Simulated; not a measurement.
# C2H6InN: a spread of methods and bases, part 2 of 2

Gaussian basis; the settings change from run to run. The steps go on from the part before.

### 8 rPW86-PBE/ANO-RCC-VTZP

Set apart from the defaults: the search for lower states set to off.

File in.yaml:

```yaml
crystal:
  periodic: [false, false, false]
  atoms:
    - {symbol: N, position_ang: [-0.984458, 0.651702, -0.528806]}
    - {symbol: C, position_ang: [-0.650967, -0.572363, -0.038898]}
    - {symbol: C, position_ang: [0.166623, -0.810378, 1.003798]}
    - {symbol: In, position_ang: [2.023014, 0.116674, -1.119909]}
    - {symbol: H, position_ang: [-1.500439, 0.727352, -1.384402]}
    - {symbol: H, position_ang: [-0.465197, 1.460514, -0.215237]}
    - {symbol: H, position_ang: [-1.087591, -1.406028, -0.581653]}
    - {symbol: H, position_ang: [0.569680, -0.006937, 1.607476]}
    - {symbol: H, position_ang: [0.353054, -1.830440, 1.306674]}
    - {symbol: H, position_ang: [1.659181, 1.618803, -0.046043]}
basis:
  gaussian: {orbitals: ANO-RCC-VTZP}
hamiltonian: {xc: {name: rPW86-PBE}}
scf: {lower_state_search: off}
output: {forces: true}
```

Command:

```
> dft run in.yaml --threads 4 --pin off --events-out ev --progress --plain --max-ram 10444MiB
```

The program printed:

```text
Functional definition: rPW86-PBE
  name "rPW86-PBE"
  cite "Murray, Lee & Langreth, J. Chem. Theory Comput. 5, 2754 (2009) doi:10.1021/ct900365q"
  cite "Perdew, Burke & Ernzerhof, Phys. Rev. Lett. 77, 3865 (1996) doi:10.1103/PhysRevLett.77.3865"
  parent pbe
  exchange = rpw86_x
  correlation = pbe_c
these checks for a lower state are left out or cut short: stability, starts, cluster_reference, orbital_swaps, neighbouring_geometries, increment
1623 factors; their error is unknown
mean field evaluation 1: about -163719.2842 eV, gradient 9.5e1 eV
mean field evaluation 2: about -163477.5615 eV, gradient 2.4e2 eV
mean field evaluation 4: about -163736.9535 eV, gradient 4.3e1 eV
mean field evaluation 8: about -163741.1955 eV, gradient 7.4e-1 eV
mean field evaluation 16: about -163741.1498 eV, gradient 3.5e-3 eV
mean field -163741.14976765 eV, -6017.3762662237 hartree, gradient 2.5e-6 eV, S^2 0.000000; 0 other end points of the search recorded, 0 dependent functions left out
the calculation of the forces begins
reference -163741.14994565 eV, -6017.3762727650 hartree; 37, 37 occupied and 205, 205 virtual orbitals, 1623 factors
Total energy: -163741.14994565 eV, -6017.3762727650 hartree
Relativity: scalar
Atom 0 at    -0.984458     0.651702    -0.528806 Å, force    -0.191516     0.270808    -0.099214 eV/Å
Atom 1 at    -0.650967    -0.572363    -0.038898 Å, force    -0.179801    -0.384995    -0.148774 eV/Å
Atom 2 at     0.166623    -0.810378     1.003798 Å, force     0.265189    -0.109365     0.393423 eV/Å
Atom 3 at     2.023014     0.116674    -1.119909 Å, force     0.140809    -0.131554    -0.165896 eV/Å
Atom 4 at    -1.500439     0.727352    -1.384402 Å, force    -0.128172     0.050310    -0.202943 eV/Å
Atom 5 at    -0.465197     1.460514    -0.215237 Å, force     0.130267     0.240371     0.065183 eV/Å
Atom 6 at    -1.087591    -1.406028    -0.581653 Å, force    -0.044026    -0.051386    -0.051250 eV/Å
Atom 7 at     0.569680    -0.006937     1.607476 Å, force     0.024897     0.026328     0.062037 eV/Å
Atom 8 at     0.353054    -1.830440     1.306674 Å, force     0.028109    -0.062132     0.048772 eV/Å
Atom 9 at     1.659181     1.618803    -0.046043 Å, force    -0.045757     0.151615     0.098661 eV/Å
Dipole moment:    -0.427658    -0.091624    -0.155265 e Å
Checks for a lower state left out: stability, starts, cluster_reference, orbital_swaps, neighbouring_geometries, increment
```

Run time: 4.1 s. Hardware: 4 threads of AMD EPYC 9R45, shared host; peak memory 0.53 GiB.

Largest force 0.487 eV/Å, dipole 2.23 D.

### 9 PBE-QIDH/def2-TZVP

Changes to in.yaml since step 8:

```diff
@@ -14,5 +14,3 @@
 basis:
-  gaussian: {orbitals: ANO-RCC-VTZP}
-hamiltonian: {xc: {name: rPW86-PBE}}
-scf: {lower_state_search: off}
-output: {forces: true}
+  gaussian: {orbitals: def2-TZVP}
+hamiltonian: {xc: {name: PBE-QIDH}}
```

Same command.

The program printed:

```text
Functional definition: PBE-QIDH
  name "PBE-QIDH"
  cite "Brémond, Sancho-García, Pérez-Jiménez & Adamo, J. Chem. Phys. 141, 031101 (2014) doi:10.1063/1.4890314"
  cite "Perdew, Burke & Ernzerhof, Phys. Rev. Lett. 77, 3865 (1996) doi:10.1103/PhysRevLett.77.3865"
  parameter a = 3^(-1/3)
  parameter c = 1/3
  exchange = (1 - a)*pbe_x + a*exact_x
  correlation = (1 - c)*pbe_c + c*(mp2_os + mp2_ss)
1383 factors; integrals over basis functions are off by at most 1.1e-3 eV
mean field evaluation 1: about -8812.9939 eV, gradient 4.1e1 eV
mean field evaluation 2: about -8813.1006 eV, gradient 4.1e1 eV
mean field evaluation 4: about -8816.9774 eV, gradient 2.8e0 eV
mean field evaluation 8: about -8817.0062 eV, gradient 3.5e-1 eV
mean field evaluation 16: about -8817.0066 eV, gradient 2.8e-4 eV
mean field -8817.00661350 eV, -324.0190166644 hartree, gradient 6.5e-6 eV, S^2 0.000000; 0 other end points of the search recorded, 0 dependent functions left out
7 core orbitals not correlated: weight in the atoms' cores, before any rotation towards them, 1.000 or more for the frozen orbitals, at most 0.000 for the correlated occupied ones
reference -8817.00662939 eV, -324.0190172485 hartree; 16, 16 occupied and 156, 156 virtual orbitals, 1383 factors
second order -25.02793925 eV of doubles, -0.00000000 eV of singles
Total energy: -8825.34927581 eV, -324.3256038495 hartree
```

Wall time 1.5 s (4 threads of AMD EPYC 9R45, shared host).

### 10 The runs in one table

| level | charge | multiplicity | geometry | functions | energy (eV) | time |
| --- | --- | --- | --- | --- | --- | --- |
| HF/def2-mTZVP | 0 | 1 | relaxed | 111 | -8785.955 | 0.5 s |
| PBE-QIDH/def2-mTZVPP | -1 | 2 | shaken, point charge | 128 | -8833.672 | 4.3 s |
| wB97M-V/def2-TZVPP | 0 | 1 | relaxed | 227 | -8833.033 | 17 s |
| PBEsol/def2-TZVPD | 0 | 1 | relaxed | 221 | -8810.241 | 5.5 s |
| RPBE/def2-mTZVP | 0 | 3 | relaxed | 111 | -8836.887 | 4.1 s |
| B97M-V/def2-SVP | -1 | 2 | relaxed | 98 | -8831.251 | 3.1 s |
| rPW86-PBE/ANO-RCC-VTZP | 0 | 1 | relaxed | 242 | -163741.150 | 4.1 s |
| PBE-QIDH/def2-TZVP | 0 | 1 | relaxed | 179 | -8825.349 | 1.5 s |

### 11 Outcome

What follows sums up all 2 parts.

| quantity | value |
| --- | --- |
| runs | 8 |
| quickest | HF/def2-mTZVP, 0.5 s |
| slowest | wB97M-V/def2-TZVPP, 17 s |
| spread of total energies, same state and geometry | 154955.2 eV |
| dipole, same state and geometry | 2.18 to 2.27 D |

**Reading.** Run time spans a factor of 34, from HF/def2-mTZVP to wB97M-V/def2-TZVPP. The jobs differ in tasks and options as well as level. The totals spread over 154955 eV; they can't be compared across methods or bases. Some of these runs are scalar-relativistic and others not, which shifts the totals of all-electron atoms past neon by several eV an atom and more; core potentials, where a basis has them, take the core out of the total altogether. At the PBE0-D4/def2-TZVP geometry and in the same state, the sound runs without point charges leave forces up to 0.77 eV/Å (HF/def2-mTZVP). At that geometry and state the dipole changes by 4 % between the lowest and highest value.
